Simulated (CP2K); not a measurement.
# Cu3O2 (I4/mmm) in CP2K: equation of state, part 2 of 2

CP2K 2026.2. Earlier steps stand in the parts before.

### Step 6. Single point, PBE, 12.51 Å³/atom (volume scaled by 1.04)

Input file cu3o2_eos.inp:

```
&GLOBAL
  PROJECT cu3o2_eos
  RUN_TYPE ENERGY_FORCE
  PRINT_LEVEL LOW
&END GLOBAL
&FORCE_EVAL
  METHOD QS
  STRESS_TENSOR ANALYTICAL
  &DFT
    BASIS_SET_FILE_NAME BASIS_MOLOPT_UZH
    POTENTIAL_FILE_NAME POTENTIAL_UZH
    WFN_RESTART_FILE_NAME previous-RESTART.kp
    &MGRID
      CUTOFF 600
      REL_CUTOFF 60
      NGRIDS 4
    &END MGRID
    &QS
      METHOD GPW
      EPS_DEFAULT 1.0E-10
    &END QS
    &KPOINTS
      SCHEME MONKHORST-PACK 9 9 9
      GAMMA_CENTERED T
      SYMMETRY T
      SYMMETRY_BACKEND SPGLIB
    &END KPOINTS
    &SCF
      SCF_GUESS RESTART
      EPS_SCF 1.0E-6
      MAX_SCF 100
      ADDED_MOS 25
      CHOLESKY OFF
      EPS_EIGVAL 1.0E-7
      &DIAGONALIZATION ON
        ALGORITHM STANDARD
      &END DIAGONALIZATION
      &MIXING ON
        METHOD BROYDEN_MIXING
        ALPHA 0.4
        BETA 1.5
        NBUFFER 8
      &END MIXING
      &SMEAR ON
        METHOD FERMI_DIRAC
        ELECTRONIC_TEMPERATURE [K] 580.226
      &END SMEAR
    &END SCF
    &XC
      &XC_FUNCTIONAL PBE
      &END XC_FUNCTIONAL
    &END XC
    &PRINT
      &KPOINTS ON
      &END KPOINTS
      &MULLIKEN ON
      &END MULLIKEN
      &MO ON
        ENERGIES T
        OCCUPATION_NUMBERS T
        &EACH
          QS_SCF 0
        &END EACH
        ADD_LAST NUMERIC
      &END MO
    &END PRINT
  &END DFT
  &SUBSYS
    &CELL
      ABC 4.7174919389 4.7174919390 4.7174919389
      ALPHA_BETA_GAMMA 128.4970000406 128.4970000395 75.8212795843
      PERIODIC XYZ
    &END CELL
    &COORD
      Cu  0.0000000000 0.0000000000 0.0000000000
      Cu  2.3587459695 -0.0000000000 1.4492883477
      Cu  0.5777684994 2.2868900519 1.4492883477
      O   0.8904887351 -1.1434450260 1.4492883477
      O   -0.8904887351 1.1434450259 1.4492883477
    &END COORD
    &KIND Cu
      BASIS_SET TZVP-MOLOPT-PBE-GTH-q11
      POTENTIAL GTH-PBE-q11
    &END KIND
    &KIND O
      BASIS_SET TZVP-MOLOPT-PBE-GTH-q6
      POTENTIAL GTH-PBE-q6
    &END KIND
    &PRINT
      &ATOMIC_COORDINATES ON
      &END ATOMIC_COORDINATES
      &CELL ON
      &END CELL
    &END PRINT
  &END SUBSYS
  &PRINT
    &FORCES ON
    &END FORCES
    &STRESS_TENSOR ON
    &END STRESS_TENSOR
  &END PRINT
&END FORCE_EVAL
```

Potentials or basis: POTENTIAL_UZH Cu GTH-PBE-q11, O GTH-PBE-q6; TZVP-MOLOPT-PBE-GTH basis.

Started as:

```console
> OMP_NUM_THREADS=1 mpirun -n 3 cp2k.psmp -i cu3o2_eos.inp -o cu3o2_eos.out
```

It converged, with:

| Item | Value |
| --- | --- |
| Free energy | -4771.7130 eV |
| Pressure | -2.3 GPa |
| Largest force | 0.018 eV/Å |
| Band gap on the k mesh | none (metal or under the smearing width) |
| Mulliken charges | Cu +0.20, +0.43; O -0.53 e |

Caveat: Mulliken charges move with the basis; the basis of atomic orbitals isn't converged, which shifts pressures, moduli and gaps; an odd number of electrons without spin polarisation forces a metal; a magnetic or distorted state may lie lower; the run has no spin polarisation; semilocal functionals often make such compounds metallic where correlation or magnetic order opens a gap, which also shifts bond lengths.

### Step 7. Single point, PBE, 11.31 Å³/atom (volume scaled by 0.94)

cu3o2_eos.inp, as its differences from that of step 6:

```diff
@@ -69,4 +69,4 @@
     &CELL
-      ABC 4.7174919389 4.7174919390 4.7174919389
-      ALPHA_BETA_GAMMA 128.4970000406 128.4970000395 75.8212795843
+      ABC 4.5611673286 4.5611673286 4.5611673286
+      ALPHA_BETA_GAMMA 128.4970000401 128.4970000395 75.8212795847
       PERIODIC XYZ
@@ -75,6 +75,6 @@
       Cu  0.0000000000 0.0000000000 0.0000000000
-      Cu  2.3587459695 -0.0000000000 1.4492883477
-      Cu  0.5777684994 2.2868900519 1.4492883477
-      O   0.8904887351 -1.1434450260 1.4492883477
-      O   -0.8904887351 1.1434450259 1.4492883477
+      Cu  2.2805836643 -0.0000000000 1.4012629479
+      Cu  0.5586228523 2.2111088527 1.4012629479
+      O   0.8609804060 -1.1055544264 1.4012629479
+      O   -0.8609804060 1.1055544263 1.4012629479
     &END COORD
```

Started as:

```console
> OMP_NUM_THREADS=1 mpirun -n 3 cp2k.psmp -i cu3o2_eos.inp -o cu3o2_eos.out
```

It converged, with:

- Free energy: -4771.5346 eV
- Pressure: 13.2 GPa
- Band gap on the k mesh: none (metal or under the smearing width)
- Mulliken charges: Cu +0.07, +0.42; O -0.45 e

Caveat: Mulliken charges move with the basis; the basis of atomic orbitals isn't converged, which shifts pressures, moduli and gaps; an odd number of electrons without spin polarisation forces a metal; a magnetic or distorted state may lie lower; the run has no spin polarisation; semilocal functionals often make such compounds metallic where correlation or magnetic order opens a gap, which also shifts bond lengths.

### Step 8. Single point, PBE, 12.75 Å³/atom (volume scaled by 1.06)

cu3o2_eos.inp, as its differences from that of step 7:

```diff
@@ -69,4 +69,4 @@
     &CELL
-      ABC 4.5611673286 4.5611673286 4.5611673286
-      ALPHA_BETA_GAMMA 128.4970000401 128.4970000395 75.8212795847
+      ABC 4.7475404684 4.7475404684 4.7475404684
+      ALPHA_BETA_GAMMA 128.4970000406 128.4970000396 75.8212795844
       PERIODIC XYZ
@@ -75,6 +75,6 @@
       Cu  0.0000000000 0.0000000000 0.0000000000
-      Cu  2.2805836643 -0.0000000000 1.4012629479
-      Cu  0.5586228523 2.2111088527 1.4012629479
-      O   0.8609804060 -1.1055544264 1.4012629479
-      O   -0.8609804060 1.1055544263 1.4012629479
+      Cu  2.3737702342 -0.0000000000 1.4585197325
+      Cu  0.5814486527 2.3014566233 1.4585197325
+      O   0.8961607908 -1.1507283117 1.4585197325
+      O   -0.8961607907 1.1507283117 1.4585197325
     &END COORD
```

Started as:

```console
> OMP_NUM_THREADS=1 mpirun -n 3 cp2k.psmp -i cu3o2_eos.inp -o cu3o2_eos.out
```

Results (log left out):

```
Free energy            : -4771.6877 eV
Pressure               : -4.4 GPa
Band gap on the k mesh : none (metal or under the smearing width)
Mulliken charges       : Cu +0.23, +0.43; O -0.55 e
```

Caveat: Mulliken charges move with the basis; the basis of atomic orbitals isn't converged, which shifts pressures, moduli and gaps; an odd number of electrons without spin polarisation forces a metal; a magnetic or distorted state may lie lower; the run has no spin polarisation; semilocal functionals often make such compounds metallic where correlation or magnetic order opens a gap, which also shifts bond lengths.

### Step 9. Equation of state, PBE

Potentials or basis: POTENTIAL_UZH Cu GTH-PBE-q11, O GTH-PBE-q6; TZVP-MOLOPT-PBE-GTH basis.

No new run: the results of the series are fitted here.

What came out:

- Equilibrium volume: 12.28 Å³/atom
- Bulk modulus at fixed shape and positions: 131 GPa
- Pressure derivative of the bulk modulus: 4.8

Energy against volume, from the lowest point:
```
volume (Å³/atom)  energy (meV/atom)
          11.306              37.29
          11.546              20.36
          11.787               8.88
          12.027               2.27
          12.268               0.00
          12.508               1.60
          12.749               6.66
```

Caveat: the cell was scaled at fixed shape and fractional positions, which overstates the stiffness of a crystal with free parameters, most of all of layers and chains; the basis of atomic orbitals isn't converged, which shifts pressures, moduli and gaps; the run has no spin polarisation.
